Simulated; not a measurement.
**AlAsH (doublet): PBE, BLYP, r2SCAN, B97M-V, PBE0, B3LYP, wB97M-V over vertical spin and charge gaps, def2-QZVPP**

Aim: run AlAsH (doublet) with these functionals over vertical spin and charge gaps, and hold them against the top wave-function level at the same points.

Computed with an electronic-structure code, Gaussian basis. Level: def2-QZVPP, all electrons in the functionals.

Plan: PBE, BLYP, r2SCAN, B97M-V, PBE0, B3LYP, wB97M-V, at charge 0, doublet; charge 0, quartet; charge 1, singlet; charge 1, triplet.

8 further runs of the same task are left out: 8 set aside as unsound or not needed.

## 1. The system

The geometry is a PBE0/def2-TZVP stationary point (not a proven minimum). No spin-orbit coupling is included. The filled d shell of As may be among the frozen orbitals whatever the setting's name suggests; the logs give the count.

3 atoms, charge 0, spin multiplicity 2.

Atoms are counted from 1 here; the program's logs count them from 0.

Bond lengths: Al1–As2 2.281 Å, As2–H3 1.561 Å. Angles: Al1–As2–H3 68.1°.

No dispersion term is added; B97M-V, wB97M-V hold VV10 nonlocal correlation. B3LYP takes the VWN-RPA correlation.

The geometry shown and the zero of energy belong to the point charge 0, doublet. The yardstick, RCCSD(T), and other wave-function levels (R restricted, U unrestricted, valence and pair active spaces) come from earlier runs.

## 2. PBE, charge 0, doublet

Input file in.yaml:

```yaml
crystal:
  periodic: [false, false, false]
  atoms:
    - {symbol: Al, position_ang: [0.000000, -0.010984, 1.677500]}
    - {symbol: As, position_ang: [0.000000, -0.015337, -0.603790]}
    - {symbol: H, position_ang: [0.000000, 1.434043, -0.024416]}
basis:
  gaussian: {orbitals: "def2-QZVPP.json"}
magnetization: {spin_polarized: true, initial_magnetization: 1}
hamiltonian: {xc: {name: PBE}}
output: {orbitals: {seedname: orbitals}}
```

Started as:

```console
dft run in.yaml --threads 1 --pin off --events-out ev --progress --plain --max-ram 2393MiB
```

What it wrote, shortened:

```text
Functional definition: PBE
  name "PBE"
  cite "Perdew, Burke & Ernzerhof, Phys. Rev. Lett. 77, 3865 (1996) doi:10.1103/PhysRevLett.77.3865"
  parent pbe
[...]
899 factors; their error is unknown
[...]
mean field -67442.31801631 eV, -2478.4594730542 hartree, gradient 2.0e-5 eV, S^2 0.755899; 4 other end points of the search recorded, 0 dependent functions left out
reference -67442.31805225 eV, -2478.4594743750 hartree; 24, 23 occupied and 165, 166 virtual orbitals, 899 factors
Total energy: -67442.31805225 eV, -2478.4594743750 hartree
```

Wall time 6.5 s (1 thread of Intel Xeon 6975P-C, shared host); peak memory 0.4 GiB.

From the report: ⟨S²⟩ of the determinant 0.756 (pure doublet: 0.75).

## 3. PBE, charge 0, quartet

in.yaml, as its differences from that of step 2:

```diff
@@ -8,3 +8,3 @@
   gaussian: {orbitals: "def2-QZVPP.json"}
-magnetization: {spin_polarized: true, initial_magnetization: 1}
+magnetization: {spin_polarized: true, initial_magnetization: 3}
 hamiltonian: {xc: {name: PBE}}
```

The command is unchanged.

What it wrote, shortened:

```text
Functional definition: PBE
  name "PBE"
  cite "Perdew, Burke & Ernzerhof, Phys. Rev. Lett. 77, 3865 (1996) doi:10.1103/PhysRevLett.77.3865"
  parent pbe
[...]
899 factors; their error is unknown
[...]
mean field -67439.98113348 eV, -2478.3735941943 hartree, gradient 7.4e-6 eV, S^2 3.754312; 5 other end points of the search recorded, 0 dependent functions left out
reference -67439.98117503 eV, -2478.3735957212 hartree; 25, 22 occupied and 164, 167 virtual orbitals, 899 factors
Total energy: -67439.98117503 eV, -2478.3735957212 hartree
```

It took 14 s on 1 thread of Intel Xeon 6975P-C, shared host; peak memory 0.47 GiB.

From the report: ⟨S²⟩ of the determinant 3.754 (pure quartet: 3.75).

From charge 0, doublet: +225.5 kJ/mol.

## 4. PBE, charge 1, singlet

in.yaml, as its differences from that of step 3:

```diff
@@ -8,3 +8,4 @@
   gaussian: {orbitals: "def2-QZVPP.json"}
-magnetization: {spin_polarized: true, initial_magnetization: 3}
+total_charge: 1
+magnetization: {spin_polarized: true, initial_magnetization: 0}
 hamiltonian: {xc: {name: PBE}}
```

The command is unchanged.

What it wrote, shortened:

```text
Functional definition: PBE
  name "PBE"
  cite "Perdew, Burke & Ernzerhof, Phys. Rev. Lett. 77, 3865 (1996) doi:10.1103/PhysRevLett.77.3865"
  parent pbe
[...]
899 factors; their error is unknown
[...]
mean field -67434.35584719 eV, -2478.1668687363 hartree, gradient 2.9e-6 eV, S^2 1.008214; 7 other end points of the search recorded, 0 dependent functions left out
reference -67434.35588672 eV, -2478.1668701887 hartree; 23, 23 occupied and 166, 166 virtual orbitals, 899 factors
Total energy: -67434.35588672 eV, -2478.1668701887 hartree
```

It took 14 s on 1 thread of Intel Xeon 6975P-C, shared host; peak memory 0.5 GiB.

From the report: ⟨S²⟩ of the determinant 1.008 (pure singlet: 0.00). The determinant is far from a pure spin state, so its energy mixes those of several spin states (harmless only where they are near-degenerate, as at dissociation).

From charge 0, doublet: +768.2 kJ/mol.

## 5. PBE, charge 1, triplet

in.yaml, as its differences from that of step 4:

```diff
@@ -9,3 +9,3 @@
 total_charge: 1
-magnetization: {spin_polarized: true, initial_magnetization: 0}
+magnetization: {spin_polarized: true, initial_magnetization: 2}
 hamiltonian: {xc: {name: PBE}}
```

Launched as before.

What it wrote, shortened:

```text
Functional definition: PBE
  name "PBE"
  cite "Perdew, Burke & Ernzerhof, Phys. Rev. Lett. 77, 3865 (1996) doi:10.1103/PhysRevLett.77.3865"
  parent pbe
[...]
899 factors; their error is unknown
[...]
mean field -67434.49762526 eV, -2478.1720789840 hartree, gradient 5.5e-5 eV, S^2 2.005611; 0 other end points of the search recorded, 0 dependent functions left out
reference -67434.49766592 eV, -2478.1720804783 hartree; 24, 22 occupied and 165, 167 virtual orbitals, 899 factors
Total energy: -67434.49766592 eV, -2478.1720804783 hartree
```

It took 2.4 s on 1 thread of Intel Xeon 6975P-C, shared host; peak memory 0.25 GiB.

From the report: ⟨S²⟩ of the determinant 2.006 (pure triplet: 2.00).

From charge 0, doublet: +754.6 kJ/mol.

## 6. BLYP, charge 0, doublet

in.yaml, as its differences from that of step 5:

```diff
@@ -8,5 +8,3 @@
   gaussian: {orbitals: "def2-QZVPP.json"}
-total_charge: 1
-magnetization: {spin_polarized: true, initial_magnetization: 2}
-hamiltonian: {xc: {name: PBE}}
-output: {orbitals: {seedname: orbitals}}
+magnetization: {spin_polarized: true, initial_magnetization: 1}
+hamiltonian: {xc: {name: BLYP}}
```

Same command.

What it wrote, shortened:

```text
Functional definition: BLYP
  name "BLYP"
  cite "Becke, Phys. Rev. A 38, 3098 (1988) doi:10.1103/PhysRevA.38.3098"
  cite "Lee, Yang & Parr, Phys. Rev. B 37, 785 (1988) doi:10.1103/PhysRevB.37.785"
[...]
899 factors; their error is unknown
[...]
mean field -67456.68788795 eV, -2478.9875560971 hartree, gradient 6.0e-6 eV, S^2 0.754036; 7 other end points of the search recorded, 0 dependent functions left out
reference -67456.68814695 eV, -2478.9875656150 hartree; 24, 23 occupied and 165, 166 virtual orbitals, 899 factors
Total energy: -67456.68814695 eV, -2478.9875656150 hartree
```

Wall time 11 s (1 thread of Intel Xeon 6975P-C, shared host); peak memory 0.4 GiB.

From the report: ⟨S²⟩ of the determinant 0.754 (pure doublet: 0.75).

## 7. BLYP, charge 0, quartet

in.yaml, as its differences from that of step 6:

```diff
@@ -8,3 +8,3 @@
   gaussian: {orbitals: "def2-QZVPP.json"}
-magnetization: {spin_polarized: true, initial_magnetization: 1}
+magnetization: {spin_polarized: true, initial_magnetization: 3}
 hamiltonian: {xc: {name: BLYP}}
```

The command is unchanged.

What it wrote, shortened:

```text
Functional definition: BLYP
  name "BLYP"
  cite "Becke, Phys. Rev. A 38, 3098 (1988) doi:10.1103/PhysRevA.38.3098"
  cite "Lee, Yang & Parr, Phys. Rev. B 37, 785 (1988) doi:10.1103/PhysRevB.37.785"
[...]
899 factors; their error is unknown
[...]
mean field -67454.18737041 eV, -2478.8956637724 hartree, gradient 5.3e-6 eV, S^2 3.753517; 5 other end points of the search recorded, 0 dependent functions left out
reference -67454.18762865 eV, -2478.8956732624 hartree; 25, 22 occupied and 164, 167 virtual orbitals, 899 factors
Total energy: -67454.18762865 eV, -2478.8956732624 hartree
```

It took 13 s on 1 thread of Intel Xeon 6975P-C, shared host; peak memory 0.47 GiB.

From the report: ⟨S²⟩ of the determinant 3.754 (pure quartet: 3.75).

From charge 0, doublet: +241.3 kJ/mol.

## 8. BLYP, charge 1, singlet

in.yaml, as its differences from that of step 7:

```diff
@@ -8,3 +8,4 @@
   gaussian: {orbitals: "def2-QZVPP.json"}
-magnetization: {spin_polarized: true, initial_magnetization: 3}
+total_charge: 1
+magnetization: {spin_polarized: true, initial_magnetization: 0}
 hamiltonian: {xc: {name: BLYP}}
```

The command is unchanged.

What it wrote, shortened:

```text
Functional definition: BLYP
  name "BLYP"
  cite "Becke, Phys. Rev. A 38, 3098 (1988) doi:10.1103/PhysRevA.38.3098"
  cite "Lee, Yang & Parr, Phys. Rev. B 37, 785 (1988) doi:10.1103/PhysRevB.37.785"
[...]
899 factors; their error is unknown
[...]
mean field -67448.87376500 eV, -2478.7003923749 hartree, gradient 7.2e-6 eV, S^2 1.002703; 13 other end points of the search recorded, 0 dependent functions left out
reference -67448.87403710 eV, -2478.7004023747 hartree; 23, 23 occupied and 166, 166 virtual orbitals, 899 factors
Total energy: -67448.87403710 eV, -2478.7004023747 hartree
```

It took 31 s on 1 thread of Intel Xeon 6975P-C, shared host; peak memory 0.5 GiB.

From the report: ⟨S²⟩ of the determinant 1.003 (pure singlet: 0.00). The determinant is far from a pure spin state, so its energy mixes those of several spin states (harmless only where they are near-degenerate, as at dissociation).

From charge 0, doublet: +753.9 kJ/mol.

## 9. BLYP, charge 1, triplet

in.yaml, as its differences from that of step 8:

```diff
@@ -9,3 +9,3 @@
 total_charge: 1
-magnetization: {spin_polarized: true, initial_magnetization: 0}
+magnetization: {spin_polarized: true, initial_magnetization: 2}
 hamiltonian: {xc: {name: BLYP}}
```

Same command.

What it wrote, shortened:

```text
Functional definition: BLYP
  name "BLYP"
  cite "Becke, Phys. Rev. A 38, 3098 (1988) doi:10.1103/PhysRevA.38.3098"
  cite "Lee, Yang & Parr, Phys. Rev. B 37, 785 (1988) doi:10.1103/PhysRevB.37.785"
[...]
899 factors; their error is unknown
[...]
mean field -67448.99458252 eV, -2478.7048323371 hartree, gradient 1.6e-5 eV, S^2 2.004103; 0 other end points of the search recorded, 0 dependent functions left out
reference -67448.99485481 eV, -2478.7048423433 hartree; 24, 22 occupied and 165, 167 virtual orbitals, 899 factors
Total energy: -67448.99485481 eV, -2478.7048423433 hartree
```

Run time: 3.1 s. Hardware: 1 thread of Intel Xeon 6975P-C, shared host; peak memory 0.25 GiB.

From the report: ⟨S²⟩ of the determinant 2.004 (pure triplet: 2.00).

From charge 0, doublet: +742.3 kJ/mol.

## 10. r2SCAN, charge 0, doublet

in.yaml, as its differences from that of step 9:

```diff
@@ -8,4 +8,3 @@
   gaussian: {orbitals: "def2-QZVPP.json"}
-total_charge: 1
-magnetization: {spin_polarized: true, initial_magnetization: 2}
-hamiltonian: {xc: {name: BLYP}}
+magnetization: {spin_polarized: true, initial_magnetization: 1}
+hamiltonian: {xc: {name: r2SCAN}}
```

The command is unchanged.

What it wrote, shortened:

```text
Functional definition: r2SCAN
  name "r2SCAN"
  cite "Furness, Kaplan, Ning, Perdew & Sun, J. Phys. Chem. Lett. 11, 8208 (2020) doi:10.1021/acs.jpclett.0c02405"
  cite "Furness, Kaplan, Ning, Perdew & Sun, J. Phys. Chem. Lett. 11, 9248 (2020) doi:10.1021/acs.jpclett.0c03077"
  parent r2scan
[...]
899 factors; their error is unknown
[...]
mean field -67453.96908547 eV, -2478.8876419486 hartree, gradient 1.1e-5 eV, S^2 0.764454; 6 other end points of the search recorded, 0 dependent functions left out
reference -67453.96910387 eV, -2478.8876426249 hartree; 24, 23 occupied and 165, 166 virtual orbitals, 899 factors
Total energy: -67453.96910387 eV, -2478.8876426249 hartree
```

It took 15 s on 1 thread of Intel Xeon 6975P-C, shared host; peak memory 0.45 GiB.

From the report: ⟨S²⟩ of the determinant 0.764 (pure doublet: 0.75).

## 11. r2SCAN, charge 0, quartet

in.yaml, as its differences from that of step 10:

```diff
@@ -8,3 +8,3 @@
   gaussian: {orbitals: "def2-QZVPP.json"}
-magnetization: {spin_polarized: true, initial_magnetization: 1}
+magnetization: {spin_polarized: true, initial_magnetization: 3}
 hamiltonian: {xc: {name: r2SCAN}}
```

Same command.

What it wrote, shortened:

```text
Functional definition: r2SCAN
  name "r2SCAN"
  cite "Furness, Kaplan, Ning, Perdew & Sun, J. Phys. Chem. Lett. 11, 8208 (2020) doi:10.1021/acs.jpclett.0c02405"
  cite "Furness, Kaplan, Ning, Perdew & Sun, J. Phys. Chem. Lett. 11, 9248 (2020) doi:10.1021/acs.jpclett.0c03077"
  parent r2scan
[...]
899 factors; their error is unknown
[...]
mean field -67451.75705057 eV, -2478.8063511656 hartree, gradient 9.1e-6 eV, S^2 3.760116; 7 other end points of the search recorded, 0 dependent functions left out
reference -67451.75707170 eV, -2478.8063519420 hartree; 25, 22 occupied and 164, 167 virtual orbitals, 899 factors
Total energy: -67451.75707170 eV, -2478.8063519420 hartree
```

It took 45 s on 1 thread of Intel Xeon 6975P-C, shared host; peak memory 0.49 GiB.

From the report: ⟨S²⟩ of the determinant 3.760 (pure quartet: 3.75).

From charge 0, doublet: +213.4 kJ/mol.

## 12. r2SCAN, charge 1, singlet

in.yaml, as its differences from that of step 11:

```diff
@@ -8,3 +8,4 @@
   gaussian: {orbitals: "def2-QZVPP.json"}
-magnetization: {spin_polarized: true, initial_magnetization: 3}
+total_charge: 1
+magnetization: {spin_polarized: true, initial_magnetization: 0}
 hamiltonian: {xc: {name: r2SCAN}}
```

The command is unchanged.

What it wrote, shortened:

```text
Functional definition: r2SCAN
  name "r2SCAN"
  cite "Furness, Kaplan, Ning, Perdew & Sun, J. Phys. Chem. Lett. 11, 8208 (2020) doi:10.1021/acs.jpclett.0c02405"
  cite "Furness, Kaplan, Ning, Perdew & Sun, J. Phys. Chem. Lett. 11, 9248 (2020) doi:10.1021/acs.jpclett.0c03077"
  parent r2scan
[...]
899 factors; their error is unknown
[...]
mean field -67446.06353797 eV, -2478.5971184367 hartree, gradient 5.7e-6 eV, S^2 1.018887; 6 other end points of the search recorded, 0 dependent functions left out
reference -67446.06355363 eV, -2478.5971190121 hartree; 23, 23 occupied and 166, 166 virtual orbitals, 899 factors
Total energy: -67446.06355363 eV, -2478.5971190121 hartree
```

It took 30 s on 1 thread of Intel Xeon 6975P-C, shared host; peak memory 0.5 GiB.

From the report: ⟨S²⟩ of the determinant 1.019 (pure singlet: 0.00). The determinant is far from a pure spin state, so its energy mixes those of several spin states (harmless only where they are near-degenerate, as at dissociation).

From charge 0, doublet: +762.8 kJ/mol.

## 13. r2SCAN, charge 1, triplet

in.yaml, as its differences from that of step 12:

```diff
@@ -9,3 +9,3 @@
 total_charge: 1
-magnetization: {spin_polarized: true, initial_magnetization: 0}
+magnetization: {spin_polarized: true, initial_magnetization: 2}
 hamiltonian: {xc: {name: r2SCAN}}
```

Launched as before.

What it wrote, shortened:

```text
Functional definition: r2SCAN
  name "r2SCAN"
  cite "Furness, Kaplan, Ning, Perdew & Sun, J. Phys. Chem. Lett. 11, 8208 (2020) doi:10.1021/acs.jpclett.0c02405"
  cite "Furness, Kaplan, Ning, Perdew & Sun, J. Phys. Chem. Lett. 11, 9248 (2020) doi:10.1021/acs.jpclett.0c03077"
  parent r2scan
[...]
899 factors; their error is unknown
[...]
mean field -67446.17339328 eV, -2478.6011555449 hartree, gradient 6.0e-5 eV, S^2 2.013144; 0 other end points of the search recorded, 0 dependent functions left out
reference -67446.17340896 eV, -2478.6011561211 hartree; 24, 22 occupied and 165, 167 virtual orbitals, 899 factors
Total energy: -67446.17340896 eV, -2478.6011561211 hartree
```

It took 5.5 s on 1 thread of Intel Xeon 6975P-C, shared host; peak memory 0.29 GiB.

From the report: ⟨S²⟩ of the determinant 2.013 (pure triplet: 2.00).

From charge 0, doublet: +752.2 kJ/mol.

## 14. B97M-V, charge 0, doublet

in.yaml, as its differences from that of step 13:

```diff
@@ -8,4 +8,3 @@
   gaussian: {orbitals: "def2-QZVPP.json"}
-total_charge: 1
-magnetization: {spin_polarized: true, initial_magnetization: 2}
-hamiltonian: {xc: {name: r2SCAN}}
+magnetization: {spin_polarized: true, initial_magnetization: 1}
+hamiltonian: {xc: {name: B97M-V}}
```

Same command.

What it wrote, shortened:

```text
Functional definition: B97M-V
  name "B97M-V"
  cite "Mardirossian & Head-Gordon, J. Chem. Phys. 142, 074111 (2015) doi:10.1063/1.4907719"
  cite "Becke, J. Chem. Phys. 107, 8554 (1997) doi:10.1063/1.475007"
  cite "Vydrov & Van Voorhis, J. Chem. Phys. 133, 244103 (2010) doi:10.1063/1.3521275"
  # Of w^i u^j: cxij and so on, Table III.
[...]
  gx(w, u) = cx00 + cx01*u + cx02*u^2 + (cx10 + cx11*u)*w
[...]
  gos(w, u) = cos00 + cos01*u + cos03*u^3 + cos10*w + cos32*w^3*u^2
[...]
      + integral(e_c_pw_mod_opposite_spin*gos(b97_w_opposite, b97_u_opposite)) + vv10(b, c)
899 factors; their error is unknown
[...]
mean field -67441.94214882 eV, -2478.4456601788 hartree, gradient 1.4e-6 eV, S^2 0.758558; 4 other end points of the search recorded, 0 dependent functions left out
reference -67441.94220155 eV, -2478.4456621166 hartree; 24, 23 occupied and 165, 166 virtual orbitals, 899 factors
Total energy: -67441.94220155 eV, -2478.4456621166 hartree
```

Run time: 22 s. Hardware: 1 thread of Intel Xeon 6975P-C, shared host; peak memory 0.51 GiB.

From the report: ⟨S²⟩ of the determinant 0.759 (pure doublet: 0.75).

## 15. B97M-V, charge 0, quartet

in.yaml, as its differences from that of step 14:

```diff
@@ -8,3 +8,3 @@
   gaussian: {orbitals: "def2-QZVPP.json"}
-magnetization: {spin_polarized: true, initial_magnetization: 1}
+magnetization: {spin_polarized: true, initial_magnetization: 3}
 hamiltonian: {xc: {name: B97M-V}}
```

Same command.

What it wrote, shortened:

```text
Functional definition: B97M-V
  name "B97M-V"
  cite "Mardirossian & Head-Gordon, J. Chem. Phys. 142, 074111 (2015) doi:10.1063/1.4907719"
  cite "Becke, J. Chem. Phys. 107, 8554 (1997) doi:10.1063/1.475007"
  cite "Vydrov & Van Voorhis, J. Chem. Phys. 133, 244103 (2010) doi:10.1063/1.3521275"
  # Of w^i u^j: cxij and so on, Table III.
[...]
  gx(w, u) = cx00 + cx01*u + cx02*u^2 + (cx10 + cx11*u)*w
[...]
  gos(w, u) = cos00 + cos01*u + cos03*u^3 + cos10*w + cos32*w^3*u^2
[...]
      + integral(e_c_pw_mod_opposite_spin*gos(b97_w_opposite, b97_u_opposite)) + vv10(b, c)
899 factors; their error is unknown
[...]
mean field -67439.58002769 eV, -2478.3588538283 hartree, gradient 6.0e-6 eV, S^2 3.756615; 8 other end points of the search recorded, 0 dependent functions left out
reference -67439.58008688 eV, -2478.3588560037 hartree; 25, 22 occupied and 164, 167 virtual orbitals, 899 factors
Total energy: -67439.58008688 eV, -2478.3588560037 hartree
```

Wall time 79 s (1 thread of Intel Xeon 6975P-C, shared host); peak memory 0.6 GiB.

From the report: ⟨S²⟩ of the determinant 3.757 (pure quartet: 3.75).

From charge 0, doublet: +227.9 kJ/mol.

## 16. B97M-V, charge 1, singlet

in.yaml, as its differences from that of step 15:

```diff
@@ -8,3 +8,4 @@
   gaussian: {orbitals: "def2-QZVPP.json"}
-magnetization: {spin_polarized: true, initial_magnetization: 3}
+total_charge: 1
+magnetization: {spin_polarized: true, initial_magnetization: 0}
 hamiltonian: {xc: {name: B97M-V}}
```

The command is unchanged.

What it wrote, shortened:

```text
Functional definition: B97M-V
  name "B97M-V"
  cite "Mardirossian & Head-Gordon, J. Chem. Phys. 142, 074111 (2015) doi:10.1063/1.4907719"
  cite "Becke, J. Chem. Phys. 107, 8554 (1997) doi:10.1063/1.475007"
  cite "Vydrov & Van Voorhis, J. Chem. Phys. 133, 244103 (2010) doi:10.1063/1.3521275"
  # Of w^i u^j: cxij and so on, Table III.
[...]
  gx(w, u) = cx00 + cx01*u + cx02*u^2 + (cx10 + cx11*u)*w
[...]
  gos(w, u) = cos00 + cos01*u + cos03*u^3 + cos10*w + cos32*w^3*u^2
[...]
      + integral(e_c_pw_mod_opposite_spin*gos(b97_w_opposite, b97_u_opposite)) + vv10(b, c)
899 factors; their error is unknown
[...]
mean field -67434.09139185 eV, -2478.1571501816 hartree, gradient 5.7e-6 eV, S^2 1.011405; 7 other end points of the search recorded, 0 dependent functions left out
reference -67434.09144930 eV, -2478.1571522928 hartree; 23, 23 occupied and 166, 166 virtual orbitals, 899 factors
Total energy: -67434.09144930 eV, -2478.1571522928 hartree
```

It took 44 s on 1 thread of Intel Xeon 6975P-C, shared host; peak memory 0.6 GiB.

From the report: ⟨S²⟩ of the determinant 1.011 (pure singlet: 0.00). The determinant is far from a pure spin state, so its energy mixes those of several spin states (harmless only where they are near-degenerate, as at dissociation).

From charge 0, doublet: +757.5 kJ/mol.

## 17. B97M-V, charge 1, triplet

in.yaml, as its differences from that of step 16:

```diff
@@ -9,3 +9,3 @@
 total_charge: 1
-magnetization: {spin_polarized: true, initial_magnetization: 0}
+magnetization: {spin_polarized: true, initial_magnetization: 2}
 hamiltonian: {xc: {name: B97M-V}}
```

Same command.

What it wrote, shortened:

```text
Functional definition: B97M-V
  name "B97M-V"
  cite "Mardirossian & Head-Gordon, J. Chem. Phys. 142, 074111 (2015) doi:10.1063/1.4907719"
  cite "Becke, J. Chem. Phys. 107, 8554 (1997) doi:10.1063/1.475007"
  cite "Vydrov & Van Voorhis, J. Chem. Phys. 133, 244103 (2010) doi:10.1063/1.3521275"
  # Of w^i u^j: cxij and so on, Table III.
[...]
  gx(w, u) = cx00 + cx01*u + cx02*u^2 + (cx10 + cx11*u)*w
[...]
  gos(w, u) = cos00 + cos01*u + cos03*u^3 + cos10*w + cos32*w^3*u^2
[...]
      + integral(e_c_pw_mod_opposite_spin*gos(b97_w_opposite, b97_u_opposite)) + vv10(b, c)
899 factors; their error is unknown
[...]
mean field -67434.23724905 eV, -2478.1625103349 hartree, gradient 4.0e-5 eV, S^2 2.007430; 0 other end points of the search recorded, 0 dependent functions left out
reference -67434.23730731 eV, -2478.1625124759 hartree; 24, 22 occupied and 165, 167 virtual orbitals, 899 factors
Total energy: -67434.23730731 eV, -2478.1625124759 hartree
```

Wall time 8.5 s (1 thread of Intel Xeon 6975P-C, shared host); peak memory 0.36 GiB.

From the report: ⟨S²⟩ of the determinant 2.007 (pure triplet: 2.00).

From charge 0, doublet: +743.4 kJ/mol.

(Continued in part 2 of 2.)
